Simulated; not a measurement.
# Ga: single points about a listed cell

A set of self-consistent runs on Ga under random distortions, further strains and shifts, distortions that keep the symmetry, other functionals, to map its energy surface near the listed cell.

Method: DFT PBE, scalar-relativistic, plane waves, PAW.

3 further runs of the same task are left out: 2 that didn't finish, 1 set aside as unsound or not needed.

### Step 1. The structure to begin with

It takes space group I4/mmm (No. 139, tetragonal). Conventional cell: a = 2.808 Å, b = 2.808 Å, c = 4.458 Å, α = 90.00°, β = 90.00°, γ = 90.00°. Ga (site symmetry 4/mmm) is surrounded by 12 Ga at 2.81 to 2.99 Å.

Coordinates:

```xyz
1
Lattice="-1.4040 1.4040 2.2290 1.4040 -1.4040 2.2290 1.4040 1.4040 -2.2290" Properties=species:S:1:pos:R:3 pbc="T T T"
Ga    0.0000    0.0000    0.0000
```

The structure comes from the Crystallography Open Database.

### Step 2. A distortion that keeps the symmetry

The change: strain xx, yy, zz, yz, xz, xy = +2.2, +2.2, +8.2, +0.0, +0.0, +0.0 %.

The input, input.yaml:

```yaml
crystal:
  lattice:
    - [-1.43493012, 1.43493012, 2.41184487]
    - [1.43493012, -1.43493012, 2.41184487]
    - [1.43493012, 1.43493012, -2.41184487]
  atoms:
    - { symbol: Ga, position: [0.0, 0.0, 0.0] }
basis:
  ecutwfc: 420
kpoints:
  mp_grid: { grid: [20, 20, 20] }
hamiltonian:
  xc: pbe
scf:
  occupations: { method: gaussian, width: 0.1 }
output:
  forces: true
  stress: true
  eigenvalues: true
  populations: true
```

The run is started by

```bash
dft run input.yaml --threads 1 --pin off --max-ram 1331MiB --backend cpu --events-out ev --progress --plain --runs-dir out
```

What it wrote:

```text
Warning: RAYON_NUM_THREADS=1 ignored (pool sized by the plan → 1); use --threads N
Engine: dft, x86_64-unknown-linux-gnu
Pseudopotentials: kind: paw
Pseudopotential: Ga, paw, valence charge 13, recommended cutoff 420 eV (normal), Ga.paw
Functional definition: PBE
  parameter kappa = 0.804
  parameter beta = 0.06672455060314922
  exchange = pbe_x(kappa = kappa, mu = beta*pi^2/3)
  correlation = pbe_c(beta = beta)
Crystal: 1 atoms, lattice volume = 19.864 Å³
Basis set: ecut = 420 eV, 405 PW (Γ), exchange–correlation on 48×48×48 points (8 copies of the dense FFT grid, shifted against one another)
Bands: 11, of which v1, the nominal top of the filled ones, is band 7 counted from 1 (6 counted from 0)
Symmetry: 16 space group operations
Space group: I4/mmm (ITA 139), of the structure as read, at distance tolerance 2.7e-5 Å
k-points: 641 of 8000
Non-local potential: Ga, projectors of the file, l = 0: 2, l = 1: 2, l = 2: 3, l = 3: 1
PAW form: soft (Blöchl's): semilocal exchange-correlation on the pseudo side does not see the compensation charge
PAW one-centre angular grid: Ga, 590 points (default); XC on 64 Gauss nodes
Initial density: superposition of atomic densities (neutral atoms: chi_scale 0, normalization atom), corrected by the library's trained network
Initial wavefunctions: pseudopotential atomic-orbital guess
Functional: x = pbe(κ = 0.804, μ = 0.2195149727645171), c = pbe(β = 0.06672455060314922)
SCF iter   1: F=—  HF=-3782.993468 eV  |F-HF|=—  |Δ(HF+E_count)|=         —  Δρ=1.22e-3  dr2=1.37e-4  ethr=1.77e-3  ⟨swp⟩=5.0  Hψ=41882  notcnv=0
preconditioner: auto → none  [metal: Δε(μ)=0.043 eV  Ē_g=21.193 eV  σ=0.100 eV  W_gap=0.23  n_scr=0 (ndim 8)  ℏωp=30.0 eV  f_vac=0.000  D(μ)=0.37/eV (n_scr^D=0)]
SCF iter   2: F=—  HF=-3782.993299 eV  |F-HF|=—  |Δ(HF+E_count)|=   1.68e-4  Δρ=4.97e-4  dr2=3.38e-5  ethr=1.05e-6  ⟨swp⟩=1.4  Hψ=12636  notcnv=0
SCF iter   3: F=—  HF=-3782.993321 eV  |F-HF|=—  |Δ(HF+E_count)|=   2.18e-5  Δρ=3.82e-4  dr2=1.53e-5  ethr=2.60e-7  ⟨swp⟩=2.0  Hψ=10922  notcnv=0
SCF iter   4: F=—  HF=-3782.993307 eV  |F-HF|=—  |Δ(HF+E_count)|=   1.38e-5  Δρ=7.68e-5  dr2=7.97e-7  ethr=1.18e-7  ⟨swp⟩=2.0  Hψ=9989  notcnv=0
iter 5 did not close the SCF: its close was put off for the readings that it lacked (scf_convergence_deferred on its scf_iter line)
SCF iter   5: F=-3782.993307 eV  HF=-3782.993307 eV  |F-HF|=3.64e-10  |Δ(HF+E_count)|=   5.72e-7  Δρ=1.09e-5  dr2=1.68e-8  ethr=6.13e-9  ⟨swp⟩=2.0  Hψ=10247  notcnv=0
SCF iter   6: F=-3782.993307 eV  HF=-3782.993307 eV  |F-HF|=3.64e-12  |Δ(HF+E_count)|=   6.07e-9  Δρ=4.19e-7  dr2=1.73e-11  ethr=1.29e-10  ⟨swp⟩=2.9  Hψ=25221  notcnv=0
SCF 1 converged in 6 iterations: F = -3782.993307 eV  dr2 = 1.73e-11
SCF converged after 6 iterations
Free energy (F): -3782.993307 eV
Harris-Foulkes:  -3782.993307 eV  (|F-HF|=3.64e-12)
Internal energy: -3782.991454 eV  (E = F + TS)
E sigma→0 (E₀):  -3782.992380 eV
Entropy (-TS):   -0.001853 eV (-1.853 meV/atom)
Fermi energy:    9.017593 eV
--- Per-component energies (eV) ---
  E_band       = -43.271723
  E_kinetic    = 114.079574
  E_local      = -1820.426356  (includes V_loc(G=0)·N_el)
  E_nonlocal   = 422.069912
  E_hartree    = 852.108761
  E_xc         = -69.128133
  E_vxc        = -57.762716  (∫ρ·V_xc dr)
  E_paw        = -1985.400346  (= ΣΔE_a)
  E_vpaw       = -405.449415  (= ΣTr[D̂ρ^β])
  E_aug_tail   = -0.000117  (compensation charges beyond the density's cutoff)
  E_ewald      = -1296.294749
  E_smearing   = -0.001853  (= −TS)
  E_closure    = -0.000000  (closes the sum)
  Σ components = -3782.993307   (vs F -3782.993307, Δ=0.00e0)
--- Forces (eV/Å), atoms counted from 1 ---
  atom   1  Ga    -0.00000000     0.00000000    -0.00000000
  max |Σ_I F_I| component: 4.93e-32 eV/Å
--- Stress (GPa, compression-positive) ---
       -1.688494       0.000000       0.000000
        0.000000      -1.688494       0.000000
       -0.000000      -0.000000      -2.611223
  P = ⅓ Tr σ = -1.9961 GPa (-19.961 kbar)
--- Band table (eV; the first three rows and the last of 641) ---
  k-point 0: bands = ["-5.9116", "-5.7941", "-5.7581", "-5.7581", "-5.6323", "-1.6158", "20.3313", "20.7933", "20.7933", "24.1691", "24.9855"]
  k-point 1: bands = ["-5.9028", "-5.7905", "-5.7622", "-5.7560", "-5.6365", "-1.5237", "19.9845", "20.0511", "20.4413", "23.4859", "24.9532"]
  k-point 2: bands = ["-5.8772", "-5.7805", "-5.7743", "-5.7498", "-5.6491", "-1.2466", "18.7173", "19.1345", "19.5999", "22.0595", "24.9331"]
  k-point 640: bands = ["-5.9941", "-5.9115", "-5.6090", "-5.6090", "-5.5965", "4.4802", "5.5884", "15.7644", "15.7644", "18.8369", "19.5345"]
--- Löwdin populations: 1 site ---
  site symbol       q [e]
     0     Ga     12.9806
  spilling = 0.001494 (of n_electrons = 13.000000)
```

Wall time 20 s (1 thread of an x86-64 CPU, shared host); peak memory 0.43 GiB.

Site by site:

```csv
atom,Löwdin electrons
Ga1,12.98
```

### Step 3. Another functional, on a distorted cell: LDA

Against the listed cell: strain xx, yy, zz, yz, xz, xy = -0.6, -0.6, +2.4, +0.0, +0.0, +0.0 %.

The input, input.yaml:

```yaml
crystal:
  lattice:
    - [-1.39502844, 1.39502844, 2.28162669]
    - [1.39502844, -1.39502844, 2.28162669]
    - [1.39502844, 1.39502844, -2.28162669]
  atoms:
    - { symbol: Ga, position: [0.0, 0.0, 0.0] }
basis:
  ecutwfc: 420
kpoints:
  mp_grid: { grid: [20, 20, 20] }
hamiltonian:
  xc: lda
scf:
  occupations: { method: gaussian, width: 0.1 }
output:
  forces: true
  stress: true
  eigenvalues: true
```

The run is started by

```bash
dft run input.yaml --threads 1 --pin off --max-ram 1331MiB --backend cpu --events-out ev --progress --plain --runs-dir out
```

What it wrote:

```text
Warning: RAYON_NUM_THREADS=1 ignored (pool sized by the plan → 1); use --threads N
Engine: dft, x86_64-unknown-linux-gnu
Pseudopotentials: kind: paw
Pseudopotential: Ga, paw, valence charge 13, recommended cutoff 420 eV (normal), Ga.paw
Functional definition: SPW92
  exchange = slater_x
  correlation = pw_c
Crystal: 1 atoms, lattice volume = 17.761 Å³
Basis set: ecut = 420 eV, 347 PW (Γ)
Bands: 11, of which v1, the nominal top of the filled ones, is band 7 counted from 1 (6 counted from 0)
Symmetry: 16 space group operations
Space group: I4/mmm (ITA 139), of the structure as read, at distance tolerance 2.6e-5 Å
k-points: 641 of 8000
Non-local potential: Ga, projectors of the file, l = 0: 2, l = 1: 2, l = 2: 3, l = 3: 1
PAW form: soft (Blöchl's): semilocal exchange-correlation on the pseudo side does not see the compensation charge
PAW frozen core: Ga, regenerated for the run's functional, and the local potential with it (the file was generated under x = pbe(κ = 0.804, μ = 0.2195149727645171), c = pbe(β = 0.06672455060314922))
PAW one-centre angular grid: Ga, 590 points (default); XC on 64 Gauss nodes
Initial density: superposition of atomic densities (neutral atoms: chi_scale 0, normalization atom), corrected by the library's trained network
Initial wavefunctions: pseudopotential atomic-orbital guess
Functional: x = slater, c = lda
SCF iter   1: F=—  HF=-3706.933618 eV  |F-HF|=—  |Δ(HF+E_count)|=         —  Δρ=5.93e-3  dr2=2.16e-3  ethr=1.77e-3  ⟨swp⟩=5.0  Hψ=41897  notcnv=0
preconditioner: auto → none  [metal: Δε(μ)=0.011 eV  Ē_g=22.003 eV  σ=0.100 eV  W_gap=0.06  n_scr=0 (ndim 8)  ℏωp=31.8 eV  f_vac=0.000  D(μ)=0.38/eV (n_scr^D=0)]
SCF iter   2: F=—  HF=-3706.932747 eV  |F-HF|=—  |Δ(HF+E_count)|=   8.71e-4  Δρ=2.76e-3  dr2=4.64e-4  ethr=1.66e-5  ⟨swp⟩=2.0  Hψ=15264  notcnv=0
SCF iter   3: F=—  HF=-3706.932666 eV  |F-HF|=—  |Δ(HF+E_count)|=   8.07e-5  Δρ=1.19e-4  dr2=9.43e-7  ethr=3.57e-6  ⟨swp⟩=1.1  Hψ=7030  notcnv=0
SCF iter   4: F=—  HF=-3706.932667 eV  |F-HF|=—  |Δ(HF+E_count)|=   3.61e-7  Δρ=1.32e-5  dr2=1.26e-8  ethr=7.26e-9  ⟨swp⟩=2.1  Hψ=10313  notcnv=0
iter 5 did not close the SCF: its close was put off for the readings that it lacked (scf_convergence_deferred on its scf_iter line)
SCF iter   5: F=-3706.932667 eV  HF=-3706.932667 eV  |F-HF|=1.81e-8  |Δ(HF+E_count)|=   1.04e-8  Δρ=7.03e-6  dr2=6.24e-9  ethr=9.73e-11  ⟨swp⟩=2.0  Hψ=10924  notcnv=0
SCF iter   6: F=-3706.932667 eV  HF=-3706.932667 eV  |F-HF|=3.02e-10  |Δ(HF+E_count)|=   6.83e-9  Δρ=2.32e-6  dr2=2.85e-10  ethr=4.80e-11  ⟨swp⟩=3.0  Hψ=26682  notcnv=0
SCF 1 converged in 6 iterations: F = -3706.932667 eV  dr2 = 2.85e-10
SCF converged after 6 iterations
Free energy (F): -3706.932667 eV
Harris-Foulkes:  -3706.932667 eV  (|F-HF|=3.02e-10)
Internal energy: -3706.930745 eV  (E = F + TS)
E sigma→0 (E₀):  -3706.931706 eV
Entropy (-TS):   -0.001921 eV (-1.921 meV/atom)
Fermi energy:    10.202959 eV
--- Per-component energies (eV) ---
  E_band       = -30.685744
  E_kinetic    = 115.715963
  E_local      = -1743.677921  (includes V_loc(G=0)·N_el)
  E_nonlocal   = 423.901676
  E_hartree    = 820.227892
  E_xc         = -69.556460
  E_vxc        = -59.358457  (∫ρ·V_xc dr)
  E_paw        = -1909.197100  (= ΣΔE_a)
  E_vpaw       = -407.723493  (= ΣTr[D̂ρ^β])
  E_aug_tail   = -0.000108  (compensation charges beyond the density's cutoff)
  E_ewald      = -1346.073169
  E_core_change = 1.728480  (= ΣΔE_core)
  E_smearing   = -0.001921  (= −TS)
  E_closure    = -0.000000  (closes the sum)
  Σ components = -3706.932667   (vs F -3706.932667, Δ=0.00e0)
--- Forces (eV/Å), atoms counted from 1 ---
  atom   1  Ga    -0.00000000     0.00000000    -0.00000000
  max |Σ_I F_I| component: 9.86e-32 eV/Å
--- Stress (GPa, compression-positive) ---
       -2.103807       0.000000       0.000000
        0.000000      -2.103807      -0.000000
        0.000000       0.000000      -2.093561
  P = ⅓ Tr σ = -2.1004 GPa (-21.004 kbar)
--- Band table (eV; the first three rows and the last of 641) ---
  k-point 0: bands = ["-4.9358", "-4.7794", "-4.7677", "-4.7677", "-4.6063", "-1.3224", "22.8066", "22.9782", "22.9782", "26.3756", "26.8337"]
  k-point 1: bands = ["-4.9253", "-4.7754", "-4.7732", "-4.7643", "-4.6115", "-1.2244", "22.1634", "22.2990", "22.6311", "25.3401", "27.3464"]
  k-point 2: bands = ["-4.8946", "-4.7893", "-4.7646", "-4.7542", "-4.6269", "-0.9292", "20.7269", "21.1945", "21.7907", "23.8574", "27.7807"]
  k-point 640: bands = ["-5.0603", "-4.9684", "-4.5534", "-4.5534", "-4.5513", "5.8928", "6.4126", "17.0328", "17.0328", "20.3196", "21.1969"]
```

Run time: 12 s. Hardware: 1 thread of an x86-64 CPU, shared host; peak memory 0.43 GiB.

### Step 4. A change within the space group

The change: strain xx, yy, zz, yz, xz, xy = +0.5, +0.5, +3.5, +0.0, +0.0, +0.0 %.

The input, input.yaml:

```yaml
crystal:
  lattice:
    - [-1.41061284, 1.41061284, 2.30636859]
    - [1.41061284, -1.41061284, 2.30636859]
    - [1.41061284, 1.41061284, -2.30636859]
  atoms:
    - { symbol: Ga, position: [0.0, 0.0, 0.0] }
basis:
  ecutwfc: 420
kpoints:
  mp_grid: { grid: [20, 20, 20] }
hamiltonian:
  xc: pbe
scf:
  occupations: { method: gaussian, width: 0.1 }
output:
  forces: true
  stress: true
  eigenvalues: true
```

The run is started by

```bash
dft run input.yaml --threads 1 --pin off --max-ram 1331MiB --backend cpu --events-out ev --progress --plain --runs-dir out
```

What it wrote:

```text
Warning: RAYON_NUM_THREADS=1 ignored (pool sized by the plan → 1); use --threads N
Engine: dft, x86_64-unknown-linux-gnu
Pseudopotentials: kind: paw
Pseudopotential: Ga, paw, valence charge 13, recommended cutoff 420 eV (normal), Ga.paw
Functional definition: PBE
  parameter kappa = 0.804
  parameter beta = 0.06672455060314922
  exchange = pbe_x(kappa = kappa, mu = beta*pi^2/3)
  correlation = pbe_c(beta = beta)
Crystal: 1 atoms, lattice volume = 18.357 Å³
Basis set: ecut = 420 eV, 355 PW (Γ), exchange–correlation on 48×48×48 points (8 copies of the dense FFT grid, shifted against one another)
Bands: 11, of which v1, the nominal top of the filled ones, is band 7 counted from 1 (6 counted from 0)
Symmetry: 16 space group operations
Space group: I4/mmm (ITA 139), of the structure as read, at distance tolerance 2.6e-5 Å
k-points: 641 of 8000
Non-local potential: Ga, projectors of the file, l = 0: 2, l = 1: 2, l = 2: 3, l = 3: 1
PAW form: soft (Blöchl's): semilocal exchange-correlation on the pseudo side does not see the compensation charge
PAW one-centre angular grid: Ga, 590 points (default); XC on 64 Gauss nodes
Initial density: superposition of atomic densities (neutral atoms: chi_scale 0, normalization atom), corrected by the library's trained network
Initial wavefunctions: pseudopotential atomic-orbital guess
Functional: x = pbe(κ = 0.804, μ = 0.2195149727645171), c = pbe(β = 0.06672455060314922)
SCF iter   1: F=—  HF=-3782.997660 eV  |F-HF|=—  |Δ(HF+E_count)|=         —  Δρ=1.10e-3  dr2=9.59e-5  ethr=1.77e-3  ⟨swp⟩=5.0  Hψ=41793  notcnv=0
preconditioner: auto → none  [metal: Δε(μ)=0.006 eV  Ē_g=21.728 eV  σ=0.100 eV  W_gap=0.03  n_scr=0 (ndim 8)  ℏωp=31.2 eV  f_vac=0.000  D(μ)=0.39/eV (n_scr^D=0)]
SCF iter   2: F=—  HF=-3782.997565 eV  |F-HF|=—  |Δ(HF+E_count)|=   9.52e-5  Δρ=5.06e-4  dr2=3.44e-5  ethr=7.38e-7  ⟨swp⟩=2.0  Hψ=15603  notcnv=0
SCF iter   3: F=—  HF=-3782.997552 eV  |F-HF|=—  |Δ(HF+E_count)|=   1.27e-5  Δρ=2.47e-4  dr2=6.26e-6  ethr=2.64e-7  ⟨swp⟩=2.0  Hψ=10089  notcnv=0
SCF iter   4: F=—  HF=-3782.997562 eV  |F-HF|=—  |Δ(HF+E_count)|=   9.66e-6  Δρ=1.07e-4  dr2=1.10e-6  ethr=4.81e-8  ⟨swp⟩=2.0  Hψ=10870  notcnv=0
iter 5 did not close the SCF: its close was put off for the readings that it lacked (scf_convergence_deferred on its scf_iter line)
SCF iter   5: F=-3782.997561 eV  HF=-3782.997561 eV  |F-HF|=1.41e-8  |Δ(HF+E_count)|=   8.15e-7  Δρ=1.00e-5  dr2=1.02e-8  ethr=8.44e-9  ⟨swp⟩=2.0  Hψ=10869  notcnv=0
SCF iter   6: F=-3782.997561 eV  HF=-3782.997561 eV  |F-HF|=1.05e-10  |Δ(HF+E_count)|=   1.08e-9  Δρ=7.80e-7  dr2=4.66e-11  ethr=7.87e-11  ⟨swp⟩=2.9  Hψ=26575  notcnv=0
SCF 1 converged in 6 iterations: F = -3782.997561 eV  dr2 = 4.66e-11
SCF converged after 6 iterations
Free energy (F): -3782.997561 eV
Harris-Foulkes:  -3782.997561 eV  (|F-HF|=1.05e-10)
Internal energy: -3782.995608 eV  (E = F + TS)
E sigma→0 (E₀):  -3782.996584 eV
Entropy (-TS):   -0.001954 eV (-1.954 meV/atom)
Fermi energy:    10.114485 eV
--- Per-component energies (eV) ---
  E_band       = -30.675922
  E_kinetic    = 114.882624
  E_local      = -1763.543320  (includes V_loc(G=0)·N_el)
  E_nonlocal   = 422.201009
  E_hartree    = 829.861240
  E_xc         = -69.553114
  E_vxc        = -58.360322  (∫ρ·V_xc dr)
  E_paw        = -1985.493329  (= ΣΔE_a)
  E_vpaw       = -405.578648  (= ΣTr[D̂ρ^β])
  E_aug_tail   = -0.000107  (compensation charges beyond the density's cutoff)
  E_ewald      = -1331.350610
  E_smearing   = -0.001954  (= −TS)
  E_closure    = -0.000000  (closes the sum)
  Σ components = -3782.997561   (vs F -3782.997561, Δ=0.00e0)
--- Forces (eV/Å), atoms counted from 1 ---
  atom   1  Ga    -0.00000000     0.00000000    -0.00000000
  max |Σ_I F_I| component: 1.23e-31 eV/Å
--- Stress (GPa, compression-positive) ---
        1.860953      -0.000000       0.000000
       -0.000000       1.860953      -0.000000
        0.000000       0.000000       1.403991
  P = ⅓ Tr σ = 1.7086 GPa (17.086 kbar)
--- Band table (eV; the first three rows and the last of 641) ---
  k-point 0: bands = ["-4.9209", "-4.7790", "-4.7677", "-4.7677", "-4.6182", "-1.1585", "22.5127", "22.6629", "22.6629", "25.9248", "26.3680"]
  k-point 1: bands = ["-4.9112", "-4.7753", "-4.7728", "-4.7645", "-4.6229", "-1.0627", "21.8540", "22.0091", "22.3118", "24.9118", "26.8885"]
  k-point 2: bands = ["-4.8828", "-4.7874", "-4.7654", "-4.7552", "-4.6370", "-0.7741", "20.4402", "20.9197", "21.4680", "23.4550", "27.3330"]
  k-point 640: bands = ["-5.0353", "-4.9502", "-4.5707", "-4.5707", "-4.5675", "5.8667", "6.4317", "16.8396", "16.8396", "19.9519", "20.7976"]
```

Run time: 18 s. Hardware: 1 thread of an x86-64 CPU, shared host; peak memory 0.44 GiB.

### Step 5. Random moves and strain, cell strained

The change: strain xx, yy, zz, yz, xz, xy = +1.7, +1.9, +2.0, -0.5, -0.1, -0.2 %.

The input, input.yaml:

```yaml
crystal:
  lattice:
    - [-1.43132298, 1.42145448, 2.26643814]
    - [1.42873734, -1.44374448, 2.2788495]
    - [1.4265213, 1.4389428, -2.28047814]
  atoms:
    - { symbol: Ga, position: [0.0, 0.0, 0.0] }
basis:
  ecutwfc: 420
kpoints:
  mp_grid: { grid: [16, 16, 18] }
hamiltonian:
  xc: pbe
scf:
  occupations: { method: gaussian, width: 0.1 }
output:
  forces: true
  stress: true
  eigenvalues: true
  populations: true
```

The run is started by

```bash
dft run input.yaml --threads 1 --pin off --max-ram 1331MiB --backend cpu --events-out ev --progress --plain --runs-dir out
```

What it wrote:

```text
Warning: RAYON_NUM_THREADS=1 ignored (pool sized by the plan → 1); use --threads N
Engine: dft, x86_64-unknown-linux-gnu
Pseudopotentials: kind: paw
Pseudopotential: Ga, paw, valence charge 13, recommended cutoff 420 eV (normal), Ga.paw
Functional definition: PBE
  parameter kappa = 0.804
  parameter beta = 0.06672455060314922
  exchange = pbe_x(kappa = kappa, mu = beta*pi^2/3)
  correlation = pbe_c(beta = beta)
Crystal: 1 atoms, lattice volume = 18.561 Å³
Basis set: ecut = 420 eV, 363 PW (Γ), exchange–correlation on 48×48×48 points (8 copies of the dense FFT grid, shifted against one another)
Bands: 11, of which v1, the nominal top of the filled ones, is band 7 counted from 1 (6 counted from 0)
Symmetry: 2 space group operations
Space group: P-1 (ITA 2), of the structure as read, at distance tolerance 2.6e-5 Å
k-points: 2308 of 4608
Non-local potential: Ga, projectors of the file, l = 0: 2, l = 1: 2, l = 2: 3, l = 3: 1
PAW form: soft (Blöchl's): semilocal exchange-correlation on the pseudo side does not see the compensation charge
PAW one-centre angular grid: Ga, 590 points (default); XC on 64 Gauss nodes
Initial density: superposition of atomic densities (neutral atoms: chi_scale 0, normalization atom), corrected by the library's trained network
Initial wavefunctions: pseudopotential atomic-orbital guess
Functional: x = pbe(κ = 0.804, μ = 0.2195149727645171), c = pbe(β = 0.06672455060314922)
SCF iter   1: F=—  HF=-3783.001214 eV  |F-HF|=—  |Δ(HF+E_count)|=         —  Δρ=1.30e-3  dr2=1.28e-4  ethr=1.77e-3  ⟨swp⟩=5.0  Hψ=151843  notcnv=0
preconditioner: auto → none  [metal: Δε(μ)=0.005 eV  Ē_g=21.632 eV  σ=0.100 eV  W_gap=0.03  n_scr=0 (ndim 8)  ℏωp=31.1 eV  f_vac=0.000  D(μ)=0.34/eV (n_scr^D=0)]
SCF iter   2: F=—  HF=-3783.001110 eV  |F-HF|=—  |Δ(HF+E_count)|=   1.03e-4  Δρ=4.76e-4  dr2=3.80e-5  ethr=9.86e-7  ⟨swp⟩=2.0  Hψ=56043  notcnv=0
SCF iter   3: F=—  HF=-3783.001098 eV  |F-HF|=—  |Δ(HF+E_count)|=   1.26e-5  Δρ=2.84e-4  dr2=7.01e-6  ethr=2.92e-7  ⟨swp⟩=2.0  Hψ=39093  notcnv=0
SCF iter   4: F=—  HF=-3783.001104 eV  |F-HF|=—  |Δ(HF+E_count)|=   6.30e-6  Δρ=1.55e-4  dr2=1.79e-6  ethr=5.39e-8  ⟨swp⟩=1.9  Hψ=27555  notcnv=0
SCF iter   5: F=—  HF=-3783.001104 eV  |F-HF|=—  |Δ(HF+E_count)|=   2.65e-7  Δρ=4.94e-5  dr2=2.03e-7  ethr=1.38e-8  ⟨swp⟩=2.6  Hψ=40913  notcnv=0
SCF iter   6: F=-3783.001104 eV  HF=-3783.001104 eV  |F-HF|=5.07e-9  |Δ(HF+E_count)|=   1.01e-7  Δρ=6.03e-6  dr2=3.10e-9  ethr=7.69e-10  ⟨swp⟩=5.5  Hψ=119524  notcnv=0
SCF 1 converged in 6 iterations: F = -3783.001104 eV  dr2 = 3.10e-9
SCF converged after 6 iterations
Free energy (F): -3783.001104 eV
Harris-Foulkes:  -3783.001104 eV  (|F-HF|=5.07e-9)
Internal energy: -3782.999396 eV  (E = F + TS)
E sigma→0 (E₀):  -3783.000250 eV
Entropy (-TS):   -0.001708 eV (-1.708 meV/atom)
Fermi energy:    9.944321 eV
--- Per-component energies (eV) ---
  E_band       = -32.425053
  E_kinetic    = 114.740321
  E_local      = -1770.773901  (includes V_loc(G=0)·N_el)
  E_nonlocal   = 422.208022
  E_hartree    = 832.638185
  E_xc         = -69.477403
  E_vxc        = -58.254951  (∫ρ·V_xc dr)
  E_paw        = -1985.512178  (= ΣΔE_a)
  E_vpaw       = -405.617752  (= ΣTr[D̂ρ^β])
  E_aug_tail   = -0.000107  (compensation charges beyond the density's cutoff)
  E_ewald      = -1326.822335
  E_smearing   = -0.001708  (= −TS)
  E_closure    = -0.000000  (closes the sum)
  Σ components = -3783.001104   (vs F -3783.001104, Δ=0.00e0)
--- Forces (eV/Å), atoms counted from 1 ---
  atom   1  Ga     0.00000000     0.00000000     0.00000000
  max |Σ_I F_I| component: 0.00e0 eV/Å
--- Stress (GPa, compression-positive) ---
        1.064678       0.046708      -0.088282
        0.046708       0.991775      -0.058594
       -0.088282      -0.058594       0.874788
  P = ⅓ Tr σ = 0.9771 GPa (9.771 kbar)
--- Band table (eV; the first three rows and the last of 2308) ---
  k-point 0: bands = ["-5.0361", "-4.9200", "-4.9166", "-4.9001", "-4.7750", "-1.2227", "22.2075", "22.3887", "22.4653", "25.6714", "26.0628"]
  k-point 1: bands = ["-5.0254", "-4.9229", "-4.9148", "-4.8965", "-4.7801", "-1.1070", "21.4207", "21.6878", "21.9670", "24.4449", "26.7513"]
  k-point 2: bands = ["-4.9942", "-4.9397", "-4.9013", "-4.8874", "-4.7950", "-0.7584", "19.9095", "20.3895", "20.9782", "22.8947", "27.8394"]
  k-point 2307: bands = ["-5.1577", "-5.0812", "-4.7187", "-4.7130", "-4.7106", "6.0687", "6.4967", "16.2674", "16.3340", "19.4715", "20.1629"]
--- Löwdin populations: 1 site ---
  site symbol       q [e]
     0     Ga     12.9785
  spilling = 0.001656 (of n_electrons = 13.000000)
```

It took 77 s on 1 thread of an x86-64 CPU, shared host; peak memory 0.74 GiB.

Per atom:

```csv
atom,Löwdin electrons
Ga1,12.98
```

(Continued in part 2 of 2.)
